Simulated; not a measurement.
# Zn3P: energies, forces and stress near the listed structure

A set of self-consistent runs on Zn3P under further strains and shifts, swapped elements, distortions that keep the symmetry, other functionals, to map its energy surface near the listed cell.

Computed with an electronic-structure code (DFT PBE, scalar-relativistic, plane waves, PAW, unless a step's input says otherwise).

## 1. The structure to begin with

It takes space group Pm-3m (No. 221, cubic). The conventional cell has a = 3.976 Å, b = 3.976 Å, c = 3.976 Å, α = 90.00°, β = 90.00°, γ = 90.00°. Zn (site symmetry 4/mmm) is surrounded by 8 Zn at 2.81 Å and 4 P at 2.81 Å. P (site symmetry m-3m) has 12 Zn at 2.81 Å as nearest neighbours.

Coordinates:

```cif
data_structure
_symmetry_space_group_name_H-M 'Pm-3m'
_symmetry_Int_Tables_number 221
_cell_length_a 3.9755
_cell_length_b 3.9755
_cell_length_c 3.9755
_cell_angle_alpha 90.000
_cell_angle_beta 90.000
_cell_angle_gamma 90.000
_cell_volume 62.83
loop_
_atom_site_label
_atom_site_type_symbol
_atom_site_symmetry_multiplicity
_atom_site_Wyckoff_symbol
_atom_site_fract_x
_atom_site_fract_y
_atom_site_fract_z
_atom_site_occupancy
Zn1 Zn 3 c 0.00000 0.50000 0.50000 1
P1 P 1 a 0.00000 0.00000 0.00000 1
```

The structure comes from the Materials Project (structure only).

## 2. A change within the space group

The change: strain xx, yy, zz, yz, xz, xy = +3.0, +3.0, +3.0, +0.0, +0.0, +0.0 %.

The input, input.yaml:

```yaml
crystal:
  lattice:
    - [4.0953003573, 0.0, 0.0]
    - [0.0, 4.0953003573, 0.0]
    - [0.0, 0.0, 4.0953003573]
  atoms:
    - { symbol: Zn, position: [0.0, 0.5, 0.5] }
    - { symbol: Zn, position: [0.5, 0.0, 0.5] }
    - { symbol: Zn, position: [0.5, 0.5, 0.0] }
    - { symbol: P, position: [0.0, 0.0, 0.0] }
basis:
  ecutwfc: 420
kpoints:
  mp_grid: { grid: [10, 10, 10] }
hamiltonian:
  xc: pbe
scf:
  occupations: { method: gaussian, width: 0.1 }
output:
  forces: true
  stress: true
  eigenvalues: true
```

Output, shortened:

```text
Warning: RAYON_NUM_THREADS=1 ignored (pool sized by the plan → 1); use --threads N
[...]
Pseudopotentials: kind: paw
Pseudopotential: Zn, paw, valence charge 12, recommended cutoff 420 eV (normal), Zn.paw
Pseudopotential: P, paw, valence charge 5, recommended cutoff 420 eV (normal), P.paw
Functional definition: PBE
[...]
Crystal: 4 atoms, lattice volume = 68.684 Å³
Basis set: ecut = 420 eV, 1357 PW (Γ), exchange–correlation on 60×60×60 points (8 copies of the dense FFT grid, shifted against one another)
Bands: 25, of which v1, the nominal top of the filled ones, is band 21 counted from 1 (20 counted from 0)
Symmetry: 48 space group operations
Space group: Pm-3m (ITA 221), of the structure as read, at distance tolerance 4.1e-5 Å
k-points: 56 of 1000
[...]
SCF iter   1: F=—  HF=-10711.955438 eV  |F-HF|=—  |Δ(HF+E_count)|=         —  Δρ=1.43e-3  dr2=8.33e-4  ethr=1.77e-3  ⟨swp⟩=6.3  Hψ=6277  notcnv=0
[...]
SCF iter   6: F=-10711.955983 eV  HF=-10711.955983 eV  |F-HF|=4.26e-8  |Δ(HF+E_count)|=   1.01e-7  Δρ=6.93e-6  dr2=7.54e-8  ethr=2.44e-10  ⟨swp⟩=6.2  Hψ=7160  notcnv=0
[...]
SCF converged after 6 iterations
Free energy (F): -10711.955983 eV
[...]
E sigma→0 (E₀):  -10711.953532 eV
Entropy (-TS):   -0.004902 eV (-1.226 meV/atom)
Fermi energy:    9.219673 eV
[...]
--- Forces (eV/Å), atoms counted from 1 ---
  atom   1  Zn     0.00000000     0.00000000     0.00000000
  atom   2  Zn     0.00000000    -0.00000000     0.00000000
  atom   3  Zn     0.00000000     0.00000000     0.00000000
  atom   4  P     -0.00000000     0.00000000     0.00000000
[...]
--- Stress (GPa, compression-positive) ---
       -6.155852       0.000000       0.000000
       -0.000000      -6.155852       0.000000
       -0.000000       0.000000      -6.155852
  P = ⅓ Tr σ = -6.1559 GPa (-61.559 kbar)
--- Band table (eV; the first three rows and the last of 56) ---
  k-point 0: bands = ["-2.7197", "1.2099", "1.5346", "1.5346", "1.5346", "1.6417", "1.6417", "2.0792", "2.0792", "2.0792", "2.2395", "2.2395", "2.3738", "2.4351", "2.4351", "2.4351", "5.2513", "6.3197", "6.3197", "6.3197", "9.7665", "9.7665", "13.3307", "13.3307", "13.3307"]
[...]
```

Wall time 4.5 s (1 thread of an Arm CPU, shared host); peak memory 0.36 GiB.

## 3. A distortion that keeps the symmetry

What differs from the listed cell: strain xx, yy, zz, yz, xz, xy = -3.0, -3.0, -3.0, +0.0, +0.0, +0.0 %.

Changes to input.yaml since step 2:

```diff
@@ -2,5 +2,5 @@
   lattice:
-    - [4.0953003573, 0.0, 0.0]
-    - [0.0, 4.0953003573, 0.0]
-    - [0.0, 0.0, 4.0953003573]
+    - [3.8565705014, 0.0, 0.0]
+    - [0.0, 3.8565705014, 0.0]
+    - [0.0, 0.0, 3.8565705014]
   atoms:
```

Output, shortened:

```text
Warning: RAYON_NUM_THREADS=1 ignored (pool sized by the plan → 1); use --threads N
[...]
[... 4 set-up lines as earlier in the session ...]
[...]
Crystal: 4 atoms, lattice volume = 57.359 Å³
Basis set: ecut = 420 eV, 1141 PW (Γ), exchange–correlation on 54×54×54 points (8 copies of the dense FFT grid, shifted against one another)
Bands: 25, of which v1, the nominal top of the filled ones, is band 21 counted from 1 (20 counted from 0)
[... 1 set-up line as earlier in the session ...]
Space group: Pm-3m (ITA 221), of the structure as read, at distance tolerance 3.9e-5 Å
k-points: 56 of 1000
[...]
SCF iter   1: F=—  HF=-10711.986670 eV  |F-HF|=—  |Δ(HF+E_count)|=         —  Δρ=2.01e-3  dr2=4.10e-3  ethr=1.77e-3  ⟨swp⟩=5.9  Hψ=6038  notcnv=0
[...]
SCF iter   6: F=-10711.986746 eV  HF=-10711.986746 eV  |F-HF|=1.38e-8  |Δ(HF+E_count)|=   2.15e-6  Δρ=9.87e-6  dr2=6.29e-8  ethr=2.44e-10  ⟨swp⟩=6.6  Hψ=8158  notcnv=0
[...]
SCF converged after 6 iterations
Free energy (F): -10711.986746 eV
[...]
E sigma→0 (E₀):  -10711.982922 eV
Entropy (-TS):   -0.007647 eV (-1.912 meV/atom)
Fermi energy:    11.985340 eV
[...]
--- Forces (eV/Å), atoms counted from 1 ---
  atom   1  Zn     0.00000000    -0.00000000     0.00000000
  atom   2  Zn     0.00000000    -0.00000000    -0.00000000
  atom   3  Zn     0.00000000    -0.00000000     0.00000000
  atom   4  P      0.00000000     0.00000000     0.00000000
[...]
--- Stress (GPa, compression-positive) ---
        7.569186       0.000000       0.000000
        0.000000       7.569186       0.000000
        0.000000       0.000000       7.569186
  P = ⅓ Tr σ = 7.5692 GPa (75.692 kbar)
--- Band table (eV; the first three rows and the last of 56) ---
[... band rows left out ...]
[...]
```

It took 3.8 s on 1 thread of an Arm CPU, shared host; peak memory 0.34 GiB.

## 4. A distortion of lower symmetry

Against the listed cell: strain xx, yy, zz, yz, xz, xy = -4.9, +1.1, -4.9, +0.0, +0.0, +0.0 %.

Changes to input.yaml since step 3:

```diff
@@ -2,5 +2,5 @@
   lattice:
-    - [3.8565705014, 0.0, 0.0]
-    - [0.0, 3.8565705014, 0.0]
-    - [0.0, 0.0, 3.8565705014]
+    - [3.7809561491, 0.0, 0.0]
+    - [0.0, 4.0194872291, 0.0]
+    - [0.0, 0.0, 3.7809561491]
   atoms:
@@ -22 +22,2 @@
   eigenvalues: true
+  populations: true
```

Output, shortened:

```text
Warning: RAYON_NUM_THREADS=1 ignored (pool sized by the plan → 1); use --threads N
[...]
[... 4 set-up lines as earlier in the session ...]
[...]
Crystal: 4 atoms, lattice volume = 57.461 Å³
Basis set: ecut = 420 eV, 1109 PW (Γ), exchange–correlation on 54×54×54 points (8 copies of the dense FFT grid, shifted against one another)
Bands: 25, of which v1, the nominal top of the filled ones, is band 21 counted from 1 (20 counted from 0)
Symmetry: 16 space group operations
Space group: P4/mmm (ITA 123), of the structure as read, at distance tolerance 3.9e-5 Å
k-points: 126 of 1000
[...]
SCF iter   1: F=—  HF=-10711.989680 eV  |F-HF|=—  |Δ(HF+E_count)|=         —  Δρ=1.92e-3  dr2=3.28e-3  ethr=1.77e-3  ⟨swp⟩=5.8  Hψ=13422  notcnv=0
[...]
SCF converged after 6 iterations
Free energy (F): -10711.990023 eV
[...]
E sigma→0 (E₀):  -10711.987407 eV
Entropy (-TS):   -0.005232 eV (-1.308 meV/atom)
Fermi energy:    11.961377 eV
[...]
--- Forces (eV/Å), atoms counted from 1 ---
  atom   1  Zn     0.00000000     0.00000000     0.00000000
  atom   2  Zn     0.00000000     0.00000000    -0.00000000
  atom   3  Zn     0.00000000     0.00000000     0.00000000
  atom   4  P      0.00000000     0.00000000    -0.00000000
[...]
--- Stress (GPa, compression-positive) ---
        7.475636       0.000000       0.000000
        0.000000       7.149573       0.000000
        0.000000       0.000000       7.475636
  P = ⅓ Tr σ = 7.3669 GPa (73.669 kbar)
--- Band table (eV; the first three rows and the last of 126) ---
[... band rows left out ...]
[...]
--- Löwdin populations: 4 sites ---
  site symbol       q [e]
     0     Zn     11.2333
     1     Zn     11.1540
     2     Zn     11.2333
     3      P      6.2962
  spilling = 0.026418 (of n_electrons = 41.000000)
```

It took 10 s on 1 thread of an Arm CPU, shared host; peak memory 0.4 GiB.

By site:

```csv
atom,Löwdin electrons
Zn1,11.23
Zn2,11.15
Zn3,11.23
P4,6.30
```

The Löwdin counts miss 1.08 of the 41 electrons, which the atomic orbitals do not span, so they are no charges.

## 5. A distortion that keeps the symmetry

Against the listed cell: strain xx, yy, zz, yz, xz, xy = +1.0, +1.0, +1.0, +0.0, +0.0, +0.0 %.

Changes to input.yaml since step 4:

```diff
@@ -2,5 +2,5 @@
   lattice:
-    - [3.7809561491, 0.0, 0.0]
-    - [0.0, 4.0194872291, 0.0]
-    - [0.0, 0.0, 3.7809561491]
+    - [4.014398566, 0.0, 0.0]
+    - [0.0, 4.014398566, 0.0]
+    - [0.0, 0.0, 4.014398566]
   atoms:
```

Output, shortened:

```text
Warning: RAYON_NUM_THREADS=1 ignored (pool sized by the plan → 1); use --threads N
[...]
[... 4 set-up lines as earlier in the session ...]
[...]
Crystal: 4 atoms, lattice volume = 64.694 Å³
Basis set: ecut = 420 eV, 1237 PW (Γ), exchange–correlation on 54×54×54 points (8 copies of the dense FFT grid, shifted against one another)
Bands: 25, of which v1, the nominal top of the filled ones, is band 21 counted from 1 (20 counted from 0)
[... 1 set-up line as earlier in the session ...]
Space group: Pm-3m (ITA 221), of the structure as read, at distance tolerance 4.0e-5 Å
k-points: 56 of 1000
[...]
SCF iter   1: F=—  HF=-10712.069587 eV  |F-HF|=—  |Δ(HF+E_count)|=         —  Δρ=1.53e-3  dr2=1.66e-3  ethr=1.77e-3  ⟨swp⟩=6.3  Hψ=6217  notcnv=0
[...]
SCF converged after 7 iterations
Free energy (F): -10712.070089 eV
[...]
E sigma→0 (E₀):  -10712.067157 eV
Entropy (-TS):   -0.005864 eV (-1.466 meV/atom)
Fermi energy:    10.070332 eV
[...]
--- Forces (eV/Å), atoms counted from 1 ---
  atom   1  Zn     0.00000000    -0.00000000     0.00000000
  atom   2  Zn     0.00000000    -0.00000000     0.00000000
  atom   3  Zn     0.00000000     0.00000000    -0.00000000
  atom   4  P     -0.00000000    -0.00000000     0.00000000
[...]
--- Stress (GPa, compression-positive) ---
       -2.805507       0.000000       0.000000
        0.000000      -2.805507       0.000000
       -0.000000       0.000000      -2.805507
  P = ⅓ Tr σ = -2.8055 GPa (-28.055 kbar)
--- Band table (eV; the first three rows and the last of 56) ---
[... band rows left out ...]
[...]
--- Löwdin populations: 4 sites ---
  site symbol       q [e]
     0     Zn     11.2389
     1     Zn     11.2389
     2     Zn     11.2389
     3      P      6.2443
  spilling = 0.025342 (of n_electrons = 41.000000)
```

Run time: 5.3 s. Hardware: 1 thread of an Arm CPU, shared host; peak memory 0.34 GiB.

By site:

| atom | Löwdin electrons |
| --- | --- |
| Zn1 | 11.24 |
| Zn2 | 11.24 |
| Zn3 | 11.24 |
| P4 | 6.24 |

The Löwdin counts miss 1.04 of the 41 electrons, which the atomic orbitals do not span, so they are no charges.

## 6. A change within a subgroup

What differs from the listed cell: strain xx, yy, zz, yz, xz, xy = +2.1, -6.9, +2.1, +0.0, +0.0, +0.0 %.

Changes to input.yaml since step 5:

```diff
@@ -2,5 +2,5 @@
   lattice:
-    - [4.014398566, 0.0, 0.0]
-    - [0.0, 4.014398566, 0.0]
-    - [0.0, 0.0, 4.014398566]
+    - [4.0580895089, 0.0, 0.0]
+    - [0.0, 3.7002928889, 0.0]
+    - [0.0, 0.0, 4.0580895089]
   atoms:
```

Output, shortened:

```text
Warning: RAYON_NUM_THREADS=1 ignored (pool sized by the plan → 1); use --threads N
[...]
[... 4 set-up lines as earlier in the session ...]
[...]
Crystal: 4 atoms, lattice volume = 60.937 Å³
Basis set: ecut = 420 eV, 1197 PW (Γ), exchange–correlation on 60×50×60 points (8 copies of the dense FFT grid, shifted against one another)
Bands: 25, of which v1, the nominal top of the filled ones, is band 21 counted from 1 (20 counted from 0)
[... 2 set-up lines as earlier in the session ...]
k-points: 126 of 1000
[...]
SCF iter   1: F=—  HF=-10712.050667 eV  |F-HF|=—  |Δ(HF+E_count)|=         —  Δρ=1.77e-3  dr2=1.89e-3  ethr=1.77e-3  ⟨swp⟩=5.8  Hψ=13602  notcnv=0
[...]
SCF converged after 7 iterations
Free energy (F): -10712.051300 eV
[...]
E sigma→0 (E₀):  -10712.047802 eV
Entropy (-TS):   -0.006997 eV (-1.749 meV/atom)
Fermi energy:    10.977607 eV
[...]
--- Forces (eV/Å), atoms counted from 1 ---
  atom   1  Zn     0.00000000     0.00000000    -0.00000000
  atom   2  Zn     0.00000000     0.00000000     0.00000000
  atom   3  Zn     0.00000000     0.00000000     0.00000000
  atom   4  P      0.00000000     0.00000000    -0.00000000
[...]
--- Stress (GPa, compression-positive) ---
        0.496391       0.000000       0.000000
        0.000000       4.231470       0.000000
        0.000000       0.000000       0.496391
  P = ⅓ Tr σ = 1.7414 GPa (17.414 kbar)
--- Band table (eV; the first three rows and the last of 126) ---
[... band rows left out ...]
[...]
--- Löwdin populations: 4 sites ---
  site symbol       q [e]
     0     Zn     11.1880
     1     Zn     11.2948
     2     Zn     11.1880
     3      P      6.2667
  spilling = 0.025917 (of n_electrons = 41.000000)
```

It took 11 s on 1 thread of an Arm CPU, shared host; peak memory 0.41 GiB.

Site by site:

| atom | Löwdin electrons |
| --- | --- |
| Zn1 | 11.19 |
| Zn2 | 11.29 |
| Zn3 | 11.19 |
| P4 | 6.27 |

The Löwdin counts miss 1.06 of the 41 electrons, which the atomic orbitals do not span, so they are no charges.

## 7. Substitution of an element, cell strained: Zn → Ti, first probe

What differs from the listed cell: Ti takes all sites of Zn, and lengths are scaled by 1.145 as a first guess of the size; strain xx, yy, zz, yz, xz, xy = -2.7, -2.7, -2.7, +0.0, +0.0, +0.0 %.

The input, input.yaml:

```yaml
crystal:
  lattice:
    - [4.4296907411, 0.0, 0.0]
    - [0.0, 4.4296907411, 0.0]
    - [0.0, 0.0, 4.4296907411]
  atoms:
    - { symbol: Ti, position: [0.0, 0.5, 0.5] }
    - { symbol: Ti, position: [0.5, 0.0, 0.5] }
    - { symbol: Ti, position: [0.5, 0.5, 0.0] }
    - { symbol: P, position: [0.0, 0.0, 0.0] }
basis:
  ecutwfc: 420
kpoints:
  mp_grid: { grid: [4, 4, 4] }
hamiltonian:
  xc: pbe
scf:
  occupations: { method: gaussian, width: 0.1 }
output:
  forces: true
  stress: true
  eigenvalues: true
```

Output, shortened:

```text
Warning: RAYON_NUM_THREADS=1 ignored (pool sized by the plan → 1); use --threads N
[...]
[... 1 set-up line as earlier in the session ...]
Pseudopotential: Ti, paw, valence charge 12, recommended cutoff 420 eV (normal), Ti.paw
[... 2 set-up lines as earlier in the session ...]
[...]
Crystal: 4 atoms, lattice volume = 86.920 Å³
Basis set: ecut = 420 eV, 1743 PW (Γ), exchange–correlation on 60×60×60 points (8 copies of the dense FFT grid, shifted against one another)
Bands: 25, of which v1, the nominal top of the filled ones, is band 21 counted from 1 (20 counted from 0)
[... 1 set-up line as earlier in the session ...]
Space group: Pm-3m (ITA 221), of the structure as read, at distance tolerance 4.4e-5 Å
k-points: 10 of 64
[...]
SCF iter   1: F=—  HF=-8254.223469 eV  |F-HF|=—  |Δ(HF+E_count)|=         —  Δρ=3.75e-3  dr2=1.29e-2  ethr=1.77e-3  ⟨swp⟩=6.1  Hψ=1125  notcnv=0
[...]
SCF iter   6: F=-8254.220826 eV  HF=-8254.220826 eV  |F-HF|=1.33e-8  |Δ(HF+E_count)|=   4.17e-7  Δρ=6.17e-6  dr2=4.54e-8  ethr=2.44e-10  ⟨swp⟩=7.6  Hψ=1073  notcnv=0
[...]
SCF converged after 6 iterations
Free energy (F): -8254.220826 eV
[...]
E sigma→0 (E₀):  -8254.201180 eV
Entropy (-TS):   -0.039291 eV (-9.823 meV/atom)
Fermi energy:    9.349988 eV
[...]
--- Forces (eV/Å), atoms counted from 1 ---
  atom   1  Ti     0.00000000     0.00000000     0.00000000
  atom   2  Ti     0.00000000    -0.00000000    -0.00000000
  atom   3  Ti     0.00000000     0.00000000    -0.00000000
  atom   4  P     -0.00000000     0.00000000     0.00000000
[...]
--- Stress (GPa, compression-positive) ---
      -23.425535       0.000000       0.000000
        0.000000     -23.425535       0.000000
        0.000000       0.000000     -23.425535
  P = ⅓ Tr σ = -23.4255 GPa (-234.255 kbar)
--- Band table (eV; the first three rows and the last of 10) ---
[... band rows left out ...]
[...]
```

It took 1.1 s on 1 thread of an Arm CPU, shared host; peak memory 0.31 GiB.

## 8. Substitution of an element, cell strained: Zn → Ti

Changes to input.yaml since step 7:

```diff
@@ -13,3 +13,3 @@
 kpoints:
-  mp_grid: { grid: [4, 4, 4] }
+  mp_grid: { grid: [10, 10, 10] }
 hamiltonian:
```

Output, shortened:

```text
Warning: RAYON_NUM_THREADS=1 ignored (pool sized by the plan → 1); use --threads N
[...]
[... 4 set-up lines as earlier in the session ...]
[...]
Crystal: 4 atoms, lattice volume = 86.920 Å³
Basis set: ecut = 420 eV, 1743 PW (Γ), exchange–correlation on 60×60×60 points (8 copies of the dense FFT grid, shifted against one another)
Bands: 25, of which v1, the nominal top of the filled ones, is band 21 counted from 1 (20 counted from 0)
[... 2 set-up lines as earlier in the session ...]
k-points: 56 of 1000
[...]
SCF iter   1: F=—  HF=-8254.193733 eV  |F-HF|=—  |Δ(HF+E_count)|=         —  Δρ=5.16e-3  dr2=1.78e-2  ethr=1.77e-3  ⟨swp⟩=6.4  Hψ=6368  notcnv=0
[...]
SCF iter   7: F=-8254.189910 eV  HF=-8254.189910 eV  |F-HF|=3.37e-10  |Δ(HF+E_count)|=   1.27e-9  Δρ=2.23e-6  dr2=4.58e-9  ethr=2.44e-10  ⟨swp⟩=6.8  Hψ=5449  notcnv=0
[...]
SCF converged after 7 iterations
Free energy (F): -8254.189910 eV
[...]
E sigma→0 (E₀):  -8254.171540 eV
Entropy (-TS):   -0.036740 eV (-9.185 meV/atom)
Fermi energy:    9.330728 eV
[...]
--- Forces (eV/Å), atoms counted from 1 ---
  atom   1  Ti     0.00000000     0.00000000     0.00000000
  atom   2  Ti     0.00000000    -0.00000000     0.00000000
  atom   3  Ti     0.00000000     0.00000000     0.00000000
  atom   4  P     -0.00000000     0.00000000     0.00000000
[...]
--- Stress (GPa, compression-positive) ---
      -23.421498       0.000000       0.000000
        0.000000     -23.421498       0.000000
        0.000000       0.000000     -23.421498
  P = ⅓ Tr σ = -23.4215 GPa (-234.215 kbar)
--- Band table (eV; the first three rows and the last of 56) ---
[... band rows left out ...]
[...]
```

It took 5.2 s on 1 thread of an Arm CPU, shared host; peak memory 0.38 GiB.

## 9. Another functional, on a distorted cell: PBEsol

The change: strain xx, yy, zz, yz, xz, xy = -2.6, -2.6, -2.6, +0.0, +0.0, +0.0 %.

The input, input.yaml:

```yaml
crystal:
  lattice:
    - [3.8705245696, 0.0, 0.0]
    - [0.0, 3.8705245696, 0.0]
    - [0.0, 0.0, 3.8705245696]
  atoms:
    - { symbol: Zn, position: [0.0, 0.5, 0.5] }
    - { symbol: Zn, position: [0.5, 0.0, 0.5] }
    - { symbol: Zn, position: [0.5, 0.5, 0.0] }
    - { symbol: P, position: [0.0, 0.0, 0.0] }
basis:
  ecutwfc: 420
kpoints:
  mp_grid: { grid: [10, 10, 10] }
hamiltonian:
  xc: pbesol
scf:
  occupations: { method: gaussian, width: 0.1 }
output:
  forces: true
  stress: true
  eigenvalues: true
```

Output, shortened:

```text
Warning: RAYON_NUM_THREADS=1 ignored (pool sized by the plan → 1); use --threads N
[...]
[... 3 set-up lines as earlier in the session ...]
Functional definition: PBEsol
[...]
Crystal: 4 atoms, lattice volume = 57.984 Å³
Basis set: ecut = 420 eV, 1141 PW (Γ), exchange–correlation on 54×54×54 points (8 copies of the dense FFT grid, shifted against one another)
Bands: 25, of which v1, the nominal top of the filled ones, is band 21 counted from 1 (20 counted from 0)
[... 2 set-up lines as earlier in the session ...]
k-points: 56 of 1000
[...]
SCF iter   1: F=—  HF=-10582.118413 eV  |F-HF|=—  |Δ(HF+E_count)|=         —  Δρ=5.68e-3  dr2=2.61e-2  ethr=1.77e-3  ⟨swp⟩=5.8  Hψ=6004  notcnv=0
[...]
SCF iter   7: F=-10582.111423 eV  HF=-10582.111423 eV  |F-HF|=4.40e-9  |Δ(HF+E_count)|=   1.01e-7  Δρ=3.30e-6  dr2=8.02e-9  ethr=2.44e-10  ⟨swp⟩=7.0  Hψ=6561  notcnv=0
[...]
SCF converged after 7 iterations
Free energy (F): -10582.111423 eV
[...]
E sigma→0 (E₀):  -10582.107683 eV
Entropy (-TS):   -0.007480 eV (-1.870 meV/atom)
Fermi energy:    11.644647 eV
[...]
--- Forces (eV/Å), atoms counted from 1 ---
  atom   1  Zn     0.00000000    -0.00000000     0.00000000
  atom   2  Zn     0.00000000    -0.00000000     0.00000000
  atom   3  Zn     0.00000000    -0.00000000     0.00000000
  atom   4  P     -0.00000000     0.00000000    -0.00000000
[...]
--- Stress (GPa, compression-positive) ---
        1.209619       0.000000       0.000000
        0.000000       1.209619       0.000000
        0.000000       0.000000       1.209619
  P = ⅓ Tr σ = 1.2096 GPa (12.096 kbar)
--- Band table (eV; the first three rows and the last of 56) ---
[... band rows left out ...]
[...]
```

Wall time 4 s (1 thread of an Arm CPU, shared host); peak memory 0.34 GiB.

## 10. All points side by side

| step | case | energy (meV/atom) | pressure (GPa) | largest force (eV/Å) | gap on the mesh (eV) |
| --- | --- | --- | --- | --- | --- |
|  | listed cell, run earlier | 0 | -0.8 | 0.00 | 0.00 |
| 2 | a change within the space group | +33.6 | -6.2 | 0.00 | 0.00 |
| 3 | a distortion that keeps the symmetry | +26.3 | 7.6 | 0.00 | 0.00 |
| 4 | a distortion of lower symmetry | +25.2 | 7.4 | 0.00 | 0.00 |
| 5 | a distortion that keeps the symmetry | +5.2 | -2.8 | 0.00 | 0.00 |
| 6 | a change within a subgroup | +10.1 | 1.7 | 0.00 | 0.00 |
| 8 | substitution of an element, cell strained: Zn → Ti | n/a | -23.4 | 0.00 | 0.00 |
| 9 | another functional, on a distorted cell: PBEsol | n/a | 1.2 | 0.00 | 0.00 |

Energies are counted from the listed cell, with the smearing taken to zero. Other atoms or functionals have another zero of energy (n/a). A gap of 0.00 means none on the mesh at this level.

What this shows: At the listed geometry the pressure is -0.8 GPa and the largest force 0.00 eV/Å: close to this functional's equilibrium. No comparable point lies below the listed cell. The costliest is step 2, at 34 meV/atom. The pressure is 7.6 GPa in the smallest cell and -6.2 GPa in the largest; between them shape and moved atoms count too. The distorted cells of the listed formula and level show no gap on the mesh.
